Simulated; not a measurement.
# CHGe (quartet): PBE, BLYP, r2SCAN, B97M-V, PBE0, B3LYP over vertical spin and charge gaps, def2-QZVPP

Aim: run CHGe (quartet) with these functionals over vertical spin and charge gaps, and hold them against the top wave-function level at the same points.

Method: def2-QZVPP, all electrons in the functionals; program: unnamed code, Gaussian basis.

Plan: PBE, BLYP, r2SCAN, B97M-V, PBE0, B3LYP, at charge 0, quartet; charge 0, doublet; charge 0, sextet; charge 1, triplet; charge 1, quintet.

10 further runs of the same task are left out: 10 set aside as unsound or not needed. Runs told in other sessions of the task aren't counted.

## 1. The geometry

The geometry is a PBE0/def2-TZVP stationary point (not a proven minimum). No spin-orbit coupling is included. The filled d shell of Ge may be among the frozen orbitals whatever the setting's name suggests.

3 atoms, charge 0, spin multiplicity 4.

Atoms are counted from 1 here; the program's logs count them from 0.

Bond lengths: Ge1–C2 1.947 Å, Ge1–H3 1.603 Å. Angles: C2–Ge1–H3 96.1°.

No dispersion term is added; B97M-V holds VV10 nonlocal correlation. B3LYP takes the VWN-RPA correlation.

The geometry shown and the zero of energy belong to the point charge 0, quartet. The yardstick, RCCSD(T), and other wave-function levels (R restricted, U unrestricted, valence and pair active spaces) come from earlier runs.

## 2. PBE, charge 0, quartet

Input file in.yaml:

```yaml
crystal:
  periodic: [false, false, false]
  atoms:
    - {symbol: Ge, position_ang: [0.000000, -0.030607, 0.269863]}
    - {symbol: C, position_ang: [0.000000, 0.054648, -1.674902]}
    - {symbol: H, position_ang: [0.000000, 1.554553, 0.509831]}
basis:
  gaussian: {orbitals: "def2-QZVPP.json"}
magnetization: {spin_polarized: true, initial_magnetization: 3}
hamiltonian: {xc: {name: PBE}}
output: {orbitals: {seedname: orbitals}}
```

Run with:

```bash
$ dft run in.yaml --threads 1 --pin off --events-out ev --progress --plain --max-ram 2393MiB
```

Output, cut to the lines that bear on the results:

```text
Functional definition: PBE
  name "PBE"
  cite "Perdew, Burke & Ernzerhof, Phys. Rev. Lett. 77, 3865 (1996) doi:10.1103/PhysRevLett.77.3865"
  parent pbe
[...]
734 factors; their error is unknown
[...]
mean field -57556.71156707 eV, -2115.1701367497 hartree, gradient 3.4e-5 eV, S^2 3.755071; 8 other end points of the search recorded, 0 dependent functions left out
reference -57556.71160387 eV, -2115.1701381019 hartree; 21, 18 occupied and 155, 158 virtual orbitals, 734 factors
Total energy: -57556.71160387 eV, -2115.1701381019 hartree
```

Wall time 11 s (1 thread of Arm Neoverse V2, shared host); peak memory 0.3 GiB.

From the report: ⟨S²⟩ of the determinant 3.755 (pure quartet: 3.75).

## 3. PBE, charge 0, doublet

in.yaml: that of step 2 with these lines changed.

```diff
@@ -8,3 +8,3 @@
   gaussian: {orbitals: "def2-QZVPP.json"}
-magnetization: {spin_polarized: true, initial_magnetization: 3}
+magnetization: {spin_polarized: true, initial_magnetization: 1}
 hamiltonian: {xc: {name: PBE}}
```

Same command.

Output, cut to the lines that bear on the results:

```text
Functional definition: PBE
  name "PBE"
  cite "Perdew, Burke & Ernzerhof, Phys. Rev. Lett. 77, 3865 (1996) doi:10.1103/PhysRevLett.77.3865"
  parent pbe
[...]
734 factors; their error is unknown
[...]
mean field -57556.94742916 eV, -2115.1788045214 hartree, gradient 4.1e-6 eV, S^2 1.082758; 17 other end points of the search recorded, 0 dependent functions left out
reference -57556.94746400 eV, -2115.1788058018 hartree; 20, 19 occupied and 156, 157 virtual orbitals, 734 factors
Total energy: -57556.94746400 eV, -2115.1788058018 hartree
```

Run time: 49 s. Hardware: 1 thread of Arm Neoverse V2, shared host; peak memory 0.37 GiB.

From the report: ⟨S²⟩ of the determinant 1.083 (pure doublet: 0.75).

From charge 0, quartet: -22.8 kJ/mol.

## 4. PBE, charge 0, sextet

in.yaml: that of step 3 with these lines changed.

```diff
@@ -8,3 +8,3 @@
   gaussian: {orbitals: "def2-QZVPP.json"}
-magnetization: {spin_polarized: true, initial_magnetization: 1}
+magnetization: {spin_polarized: true, initial_magnetization: 5}
 hamiltonian: {xc: {name: PBE}}
```

Same command.

Output, cut to the lines that bear on the results:

```text
Functional definition: PBE
  name "PBE"
  cite "Perdew, Burke & Ernzerhof, Phys. Rev. Lett. 77, 3865 (1996) doi:10.1103/PhysRevLett.77.3865"
  parent pbe
[...]
734 factors; their error is unknown
[...]
mean field -57553.64727462 eV, -2115.0575260791 hartree, gradient 3.6e-5 eV, S^2 8.754036; 0 other end points of the search recorded, 0 dependent functions left out
reference -57553.64731480 eV, -2115.0575275554 hartree; 22, 17 occupied and 154, 159 virtual orbitals, 734 factors
Total energy: -57553.64731480 eV, -2115.0575275554 hartree
```

Wall time 3.2 s (1 thread of Arm Neoverse V2, shared host).

From the report: ⟨S²⟩ of the determinant 8.754 (pure sextet: 8.75).

From charge 0, quartet: +295.7 kJ/mol.

## 5. PBE, charge 1, triplet

in.yaml: that of step 4 with these lines changed.

```diff
@@ -8,3 +8,4 @@
   gaussian: {orbitals: "def2-QZVPP.json"}
-magnetization: {spin_polarized: true, initial_magnetization: 5}
+total_charge: 1
+magnetization: {spin_polarized: true, initial_magnetization: 2}
 hamiltonian: {xc: {name: PBE}}
```

Same command.

Output, cut to the lines that bear on the results:

```text
Functional definition: PBE
  name "PBE"
  cite "Perdew, Burke & Ernzerhof, Phys. Rev. Lett. 77, 3865 (1996) doi:10.1103/PhysRevLett.77.3865"
  parent pbe
[...]
734 factors; their error is unknown
[...]
mean field -57548.25393872 eV, -2114.8593246403 hartree, gradient 1.8e-5 eV, S^2 2.022022; 5 other end points of the search recorded, 0 dependent functions left out
reference -57548.25398011 eV, -2114.8593261614 hartree; 20, 18 occupied and 156, 158 virtual orbitals, 734 factors
Total energy: -57548.25398011 eV, -2114.8593261614 hartree
```

Wall time 9.5 s (1 thread of Arm Neoverse V2, shared host); peak memory 0.3 GiB.

From the report: ⟨S²⟩ of the determinant 2.022 (pure triplet: 2.00).

From charge 0, quartet: +816.0 kJ/mol.

## 6. PBE, charge 1, quintet

in.yaml: that of step 5 with these lines changed.

```diff
@@ -9,3 +9,3 @@
 total_charge: 1
-magnetization: {spin_polarized: true, initial_magnetization: 2}
+magnetization: {spin_polarized: true, initial_magnetization: 4}
 hamiltonian: {xc: {name: PBE}}
```

The command is unchanged.

Output, cut to the lines that bear on the results:

```text
Functional definition: PBE
  name "PBE"
  cite "Perdew, Burke & Ernzerhof, Phys. Rev. Lett. 77, 3865 (1996) doi:10.1103/PhysRevLett.77.3865"
  parent pbe
[...]
734 factors; their error is unknown
[...]
mean field -57546.68673840 eV, -2114.8017310911 hartree, gradient 4.2e-5 eV, S^2 6.004707; 0 other end points of the search recorded, 0 dependent functions left out
reference -57546.68678449 eV, -2114.8017327847 hartree; 21, 17 occupied and 155, 159 virtual orbitals, 734 factors
Total energy: -57546.68678449 eV, -2114.8017327847 hartree
```

Wall time 3 s (1 thread of Arm Neoverse V2, shared host).

From the report: ⟨S²⟩ of the determinant 6.005 (pure quintet: 6.00).

From charge 0, quartet: +967.2 kJ/mol.

## 7. BLYP, charge 0, quartet

in.yaml: that of step 6 with these lines changed.

```diff
@@ -8,5 +8,3 @@
   gaussian: {orbitals: "def2-QZVPP.json"}
-total_charge: 1
-magnetization: {spin_polarized: true, initial_magnetization: 4}
-hamiltonian: {xc: {name: PBE}}
-output: {orbitals: {seedname: orbitals}}
+magnetization: {spin_polarized: true, initial_magnetization: 3}
+hamiltonian: {xc: {name: BLYP}}
```

Same command.

Output, cut to the lines that bear on the results:

```text
Functional definition: BLYP
  name "BLYP"
  cite "Becke, Phys. Rev. A 38, 3098 (1988) doi:10.1103/PhysRevA.38.3098"
  cite "Lee, Yang & Parr, Phys. Rev. B 37, 785 (1988) doi:10.1103/PhysRevB.37.785"
[...]
734 factors; their error is unknown
[...]
mean field -57568.15413304 eV, -2115.5906432929 hartree, gradient 1.4e-5 eV, S^2 3.755338; 6 other end points of the search recorded, 0 dependent functions left out
reference -57568.15440088 eV, -2115.5906531359 hartree; 21, 18 occupied and 155, 158 virtual orbitals, 734 factors
Total energy: -57568.15440088 eV, -2115.5906531359 hartree
```

It took 9.5 s on 1 thread of Arm Neoverse V2, shared host; peak memory 0.3 GiB.

From the report: ⟨S²⟩ of the determinant 3.755 (pure quartet: 3.75).

## 8. BLYP, charge 0, doublet

in.yaml: that of step 7 with these lines changed.

```diff
@@ -8,3 +8,3 @@
   gaussian: {orbitals: "def2-QZVPP.json"}
-magnetization: {spin_polarized: true, initial_magnetization: 3}
+magnetization: {spin_polarized: true, initial_magnetization: 1}
 hamiltonian: {xc: {name: BLYP}}
```

The command is unchanged.

Output, cut to the lines that bear on the results:

```text
Functional definition: BLYP
  name "BLYP"
  cite "Becke, Phys. Rev. A 38, 3098 (1988) doi:10.1103/PhysRevA.38.3098"
  cite "Lee, Yang & Parr, Phys. Rev. B 37, 785 (1988) doi:10.1103/PhysRevB.37.785"
[...]
734 factors; their error is unknown
[...]
mean field -57568.48426616 eV, -2115.6027754613 hartree, gradient 7.5e-6 eV, S^2 0.997007; 17 other end points of the search recorded, 0 dependent functions left out
reference -57568.48453707 eV, -2115.6027854169 hartree; 20, 19 occupied and 156, 157 virtual orbitals, 734 factors
Total energy: -57568.48453707 eV, -2115.6027854169 hartree
```

Run time: 38 s. Hardware: 1 thread of Arm Neoverse V2, shared host; peak memory 0.37 GiB.

From the report: ⟨S²⟩ of the determinant 0.997 (pure doublet: 0.75).

From charge 0, quartet: -31.9 kJ/mol.

## 9. BLYP, charge 0, sextet

in.yaml: that of step 8 with these lines changed.

```diff
@@ -8,3 +8,3 @@
   gaussian: {orbitals: "def2-QZVPP.json"}
-magnetization: {spin_polarized: true, initial_magnetization: 1}
+magnetization: {spin_polarized: true, initial_magnetization: 5}
 hamiltonian: {xc: {name: BLYP}}
```

Launched as before.

Output, cut to the lines that bear on the results:

```text
Functional definition: BLYP
  name "BLYP"
  cite "Becke, Phys. Rev. A 38, 3098 (1988) doi:10.1103/PhysRevA.38.3098"
  cite "Lee, Yang & Parr, Phys. Rev. B 37, 785 (1988) doi:10.1103/PhysRevB.37.785"
[...]
734 factors; their error is unknown
[...]
mean field -57564.78001256 eV, -2115.4666466522 hartree, gradient 2.0e-5 eV, S^2 8.754837; 0 other end points of the search recorded, 0 dependent functions left out
reference -57564.78028583 eV, -2115.4666566949 hartree; 22, 17 occupied and 154, 159 virtual orbitals, 734 factors
Total energy: -57564.78028583 eV, -2115.4666566949 hartree
```

It took 3.1 s on 1 thread of Arm Neoverse V2, shared host.

From the report: ⟨S²⟩ of the determinant 8.755 (pure sextet: 8.75).

From charge 0, quartet: +325.6 kJ/mol.

## 10. BLYP, charge 1, triplet

in.yaml: that of step 9 with these lines changed.

```diff
@@ -8,3 +8,4 @@
   gaussian: {orbitals: "def2-QZVPP.json"}
-magnetization: {spin_polarized: true, initial_magnetization: 5}
+total_charge: 1
+magnetization: {spin_polarized: true, initial_magnetization: 2}
 hamiltonian: {xc: {name: BLYP}}
```

The command is unchanged.

Output, cut to the lines that bear on the results:

```text
Functional definition: BLYP
  name "BLYP"
  cite "Becke, Phys. Rev. A 38, 3098 (1988) doi:10.1103/PhysRevA.38.3098"
  cite "Lee, Yang & Parr, Phys. Rev. B 37, 785 (1988) doi:10.1103/PhysRevB.37.785"
[...]
734 factors; their error is unknown
[...]
mean field -57559.85972415 eV, -2115.2858293885 hartree, gradient 2.1e-5 eV, S^2 2.015148; 5 other end points of the search recorded, 0 dependent functions left out
reference -57559.86000329 eV, -2115.2858396466 hartree; 20, 18 occupied and 156, 158 virtual orbitals, 734 factors
Total energy: -57559.86000329 eV, -2115.2858396466 hartree
```

Run time: 12 s. Hardware: 1 thread of Arm Neoverse V2, shared host; peak memory 0.32 GiB.

From the report: ⟨S²⟩ of the determinant 2.015 (pure triplet: 2.00).

From charge 0, quartet: +800.3 kJ/mol.

## 11. BLYP, charge 1, quintet

in.yaml: that of step 10 with these lines changed.

```diff
@@ -9,3 +9,3 @@
 total_charge: 1
-magnetization: {spin_polarized: true, initial_magnetization: 2}
+magnetization: {spin_polarized: true, initial_magnetization: 4}
 hamiltonian: {xc: {name: BLYP}}
```

The command is unchanged.

Output, cut to the lines that bear on the results:

```text
Functional definition: BLYP
  name "BLYP"
  cite "Becke, Phys. Rev. A 38, 3098 (1988) doi:10.1103/PhysRevA.38.3098"
  cite "Lee, Yang & Parr, Phys. Rev. B 37, 785 (1988) doi:10.1103/PhysRevB.37.785"
[...]
734 factors; their error is unknown
[...]
mean field -57558.09270276 eV, -2115.2208925499 hartree, gradient 3.6e-5 eV, S^2 6.005095; 3 other end points of the search recorded, 0 dependent functions left out
reference -57558.09298726 eV, -2115.2209030053 hartree; 21, 17 occupied and 155, 159 virtual orbitals, 734 factors
Total energy: -57558.09298726 eV, -2115.2209030053 hartree
```

It took 7.5 s on 1 thread of Arm Neoverse V2, shared host; peak memory 0.29 GiB.

From the report: ⟨S²⟩ of the determinant 6.005 (pure quintet: 6.00).

From charge 0, quartet: +970.8 kJ/mol.

## 12. r2SCAN, charge 0, quartet

in.yaml: that of step 11 with these lines changed.

```diff
@@ -8,4 +8,3 @@
   gaussian: {orbitals: "def2-QZVPP.json"}
-total_charge: 1
-magnetization: {spin_polarized: true, initial_magnetization: 4}
-hamiltonian: {xc: {name: BLYP}}
+magnetization: {spin_polarized: true, initial_magnetization: 3}
+hamiltonian: {xc: {name: r2SCAN}}
```

Launched as before.

Output, cut to the lines that bear on the results:

```text
Functional definition: r2SCAN
  name "r2SCAN"
  cite "Furness, Kaplan, Ning, Perdew & Sun, J. Phys. Chem. Lett. 11, 8208 (2020) doi:10.1021/acs.jpclett.0c02405"
  cite "Furness, Kaplan, Ning, Perdew & Sun, J. Phys. Chem. Lett. 11, 9248 (2020) doi:10.1021/acs.jpclett.0c03077"
  parent r2scan
[...]
734 factors; their error is unknown
[...]
mean field -57565.77865942 eV, -2115.5033462475 hartree, gradient 2.6e-5 eV, S^2 3.761581; 1 other end points of the search recorded, 0 dependent functions left out
reference -57565.77867448 eV, -2115.5033468008 hartree; 21, 18 occupied and 155, 158 virtual orbitals, 734 factors
Total energy: -57565.77867448 eV, -2115.5033468008 hartree
```

Run time: 10 s. Hardware: 1 thread of Arm Neoverse V2, shared host.

From the report: ⟨S²⟩ of the determinant 3.762 (pure quartet: 3.75).

## 13. r2SCAN, charge 0, doublet

in.yaml: that of step 12 with these lines changed.

```diff
@@ -8,3 +8,3 @@
   gaussian: {orbitals: "def2-QZVPP.json"}
-magnetization: {spin_polarized: true, initial_magnetization: 3}
+magnetization: {spin_polarized: true, initial_magnetization: 1}
 hamiltonian: {xc: {name: r2SCAN}}
```

The command is unchanged.

Output, cut to the lines that bear on the results:

```text
Functional definition: r2SCAN
  name "r2SCAN"
  cite "Furness, Kaplan, Ning, Perdew & Sun, J. Phys. Chem. Lett. 11, 8208 (2020) doi:10.1021/acs.jpclett.0c02405"
  cite "Furness, Kaplan, Ning, Perdew & Sun, J. Phys. Chem. Lett. 11, 9248 (2020) doi:10.1021/acs.jpclett.0c03077"
  parent r2scan
[...]
734 factors; their error is unknown
[...]
mean field -57565.85983863 eV, -2115.5063295283 hartree, gradient 8.9e-6 eV, S^2 1.351888; 15 other end points of the search recorded, 0 dependent functions left out
reference -57565.85985333 eV, -2115.5063300687 hartree; 20, 19 occupied and 156, 157 virtual orbitals, 734 factors
Total energy: -57565.85985333 eV, -2115.5063300687 hartree
```

Run time: 1.9 min. Hardware: 1 thread of Arm Neoverse V2, shared host; peak memory 0.4 GiB.

From the report: ⟨S²⟩ of the determinant 1.352 (pure doublet: 0.75). The determinant of r2SCAN (⟨S²⟩ 1.35) is far from a pure spin state, so its energy mixes those of several spin states; that is harmless only where they are near-degenerate.

From charge 0, quartet: -7.8 kJ/mol.

## 14. r2SCAN, charge 0, sextet

in.yaml: that of step 13 with these lines changed.

```diff
@@ -8,3 +8,3 @@
   gaussian: {orbitals: "def2-QZVPP.json"}
-magnetization: {spin_polarized: true, initial_magnetization: 1}
+magnetization: {spin_polarized: true, initial_magnetization: 5}
 hamiltonian: {xc: {name: r2SCAN}}
```

Same command.

Output, cut to the lines that bear on the results:

```text
Functional definition: r2SCAN
  name "r2SCAN"
  cite "Furness, Kaplan, Ning, Perdew & Sun, J. Phys. Chem. Lett. 11, 8208 (2020) doi:10.1021/acs.jpclett.0c02405"
  cite "Furness, Kaplan, Ning, Perdew & Sun, J. Phys. Chem. Lett. 11, 9248 (2020) doi:10.1021/acs.jpclett.0c03077"
  parent r2scan
[...]
734 factors; their error is unknown
[...]
mean field -57563.07115184 eV, -2115.4038471790 hartree, gradient 1.9e-5 eV, S^2 8.758667; 0 other end points of the search recorded, 0 dependent functions left out
reference -57563.07116754 eV, -2115.4038477561 hartree; 22, 17 occupied and 154, 159 virtual orbitals, 734 factors
Total energy: -57563.07116754 eV, -2115.4038477561 hartree
```

Run time: 8.5 s. Hardware: 1 thread of Arm Neoverse V2, shared host; peak memory 0.31 GiB.

From the report: ⟨S²⟩ of the determinant 8.759 (pure sextet: 8.75).

From charge 0, quartet: +261.2 kJ/mol.

## 15. r2SCAN, charge 1, triplet

in.yaml: that of step 14 with these lines changed.

```diff
@@ -8,3 +8,4 @@
   gaussian: {orbitals: "def2-QZVPP.json"}
-magnetization: {spin_polarized: true, initial_magnetization: 5}
+total_charge: 1
+magnetization: {spin_polarized: true, initial_magnetization: 2}
 hamiltonian: {xc: {name: r2SCAN}}
```

Launched as before.

Output, cut to the lines that bear on the results:

```text
Functional definition: r2SCAN
  name "r2SCAN"
  cite "Furness, Kaplan, Ning, Perdew & Sun, J. Phys. Chem. Lett. 11, 8208 (2020) doi:10.1021/acs.jpclett.0c02405"
  cite "Furness, Kaplan, Ning, Perdew & Sun, J. Phys. Chem. Lett. 11, 9248 (2020) doi:10.1021/acs.jpclett.0c03077"
  parent r2scan
[...]
734 factors; their error is unknown
[...]
mean field -57557.11307273 eV, -2115.1848918102 hartree, gradient 1.8e-5 eV, S^2 2.055546; 2 other end points of the search recorded, 0 dependent functions left out
reference -57557.11308842 eV, -2115.1848923870 hartree; 20, 18 occupied and 156, 158 virtual orbitals, 734 factors
Total energy: -57557.11308842 eV, -2115.1848923870 hartree
```

It took 21 s on 1 thread of Arm Neoverse V2, shared host; peak memory 0.34 GiB.

From the report: ⟨S²⟩ of the determinant 2.056 (pure triplet: 2.00).

From charge 0, quartet: +836.1 kJ/mol.

## 16. r2SCAN, charge 1, quintet

in.yaml: that of step 15 with these lines changed.

```diff
@@ -9,3 +9,3 @@
 total_charge: 1
-magnetization: {spin_polarized: true, initial_magnetization: 2}
+magnetization: {spin_polarized: true, initial_magnetization: 4}
 hamiltonian: {xc: {name: r2SCAN}}
```

Launched as before.

Output, cut to the lines that bear on the results:

```text
Functional definition: r2SCAN
  name "r2SCAN"
  cite "Furness, Kaplan, Ning, Perdew & Sun, J. Phys. Chem. Lett. 11, 8208 (2020) doi:10.1021/acs.jpclett.0c02405"
  cite "Furness, Kaplan, Ning, Perdew & Sun, J. Phys. Chem. Lett. 11, 9248 (2020) doi:10.1021/acs.jpclett.0c03077"
  parent r2scan
[...]
734 factors; their error is unknown
[...]
mean field -57555.89211697 eV, -2115.1400225136 hartree, gradient 7.8e-5 eV, S^2 6.010959; 0 other end points of the search recorded, 0 dependent functions left out
reference -57555.89213365 eV, -2115.1400231266 hartree; 21, 17 occupied and 155, 159 virtual orbitals, 734 factors
Total energy: -57555.89213365 eV, -2115.1400231266 hartree
```

Run time: 7 s. Hardware: 1 thread of Arm Neoverse V2, shared host.

From the report: ⟨S²⟩ of the determinant 6.011 (pure quintet: 6.00).

From charge 0, quartet: +953.9 kJ/mol.

## 17. B97M-V, charge 0, quartet

in.yaml: that of step 16 with these lines changed.

```diff
@@ -8,4 +8,3 @@
   gaussian: {orbitals: "def2-QZVPP.json"}
-total_charge: 1
-magnetization: {spin_polarized: true, initial_magnetization: 4}
-hamiltonian: {xc: {name: r2SCAN}}
+magnetization: {spin_polarized: true, initial_magnetization: 3}
+hamiltonian: {xc: {name: B97M-V}}
```

Same command.

Output, cut to the lines that bear on the results:

```text
Functional definition: B97M-V
  name "B97M-V"
  cite "Mardirossian & Head-Gordon, J. Chem. Phys. 142, 074111 (2015) doi:10.1063/1.4907719"
  cite "Becke, J. Chem. Phys. 107, 8554 (1997) doi:10.1063/1.475007"
  cite "Vydrov & Van Voorhis, J. Chem. Phys. 133, 244103 (2010) doi:10.1063/1.3521275"
  # Of w^i u^j: cxij and so on, Table III.
[...]
  gx(w, u) = cx00 + cx01*u + cx02*u^2 + (cx10 + cx11*u)*w
[...]
  gos(w, u) = cos00 + cos01*u + cos03*u^3 + cos10*w + cos32*w^3*u^2
[...]
      + integral(e_c_pw_mod_opposite_spin*gos(b97_w_opposite, b97_u_opposite)) + vv10(b, c)
734 factors; their error is unknown
[...]
mean field -57556.04039146 eV, -2115.1454715007 hartree, gradient 3.2e-5 eV, S^2 3.760348; 1 other end points of the search recorded, 0 dependent functions left out
reference -57556.04044448 eV, -2115.1454734491 hartree; 21, 18 occupied and 155, 158 virtual orbitals, 734 factors
Total energy: -57556.04044448 eV, -2115.1454734491 hartree
```

Wall time 12 s (1 thread of Arm Neoverse V2, shared host); peak memory 0.27 GiB.

From the report: ⟨S²⟩ of the determinant 3.760 (pure quartet: 3.75).

## 18. B97M-V, charge 0, doublet

in.yaml: that of step 17 with these lines changed.

```diff
@@ -8,3 +8,3 @@
   gaussian: {orbitals: "def2-QZVPP.json"}
-magnetization: {spin_polarized: true, initial_magnetization: 3}
+magnetization: {spin_polarized: true, initial_magnetization: 1}
 hamiltonian: {xc: {name: B97M-V}}
```

Same command.

Output, cut to the lines that bear on the results:

```text
Functional definition: B97M-V
  name "B97M-V"
  cite "Mardirossian & Head-Gordon, J. Chem. Phys. 142, 074111 (2015) doi:10.1063/1.4907719"
  cite "Becke, J. Chem. Phys. 107, 8554 (1997) doi:10.1063/1.475007"
  cite "Vydrov & Van Voorhis, J. Chem. Phys. 133, 244103 (2010) doi:10.1063/1.3521275"
  # Of w^i u^j: cxij and so on, Table III.
[...]
  gx(w, u) = cx00 + cx01*u + cx02*u^2 + (cx10 + cx11*u)*w
[...]
  gos(w, u) = cos00 + cos01*u + cos03*u^3 + cos10*w + cos32*w^3*u^2
[...]
      + integral(e_c_pw_mod_opposite_spin*gos(b97_w_opposite, b97_u_opposite)) + vv10(b, c)
734 factors; their error is unknown
[...]
mean field -57556.09200930 eV, -2115.1473684214 hartree, gradient 2.3e-6 eV, S^2 1.045666; 12 other end points of the search recorded, 0 dependent functions left out
reference -57556.09205993 eV, -2115.1473702819 hartree; 20, 19 occupied and 156, 157 virtual orbitals, 734 factors
Total energy: -57556.09205993 eV, -2115.1473702819 hartree
```

Run time: 2.4 min. Hardware: 1 thread of Arm Neoverse V2, shared host; peak memory 0.48 GiB.

From the report: ⟨S²⟩ of the determinant 1.046 (pure doublet: 0.75).

From charge 0, quartet: -5.0 kJ/mol.

(Part 1 of 2 ends here.)
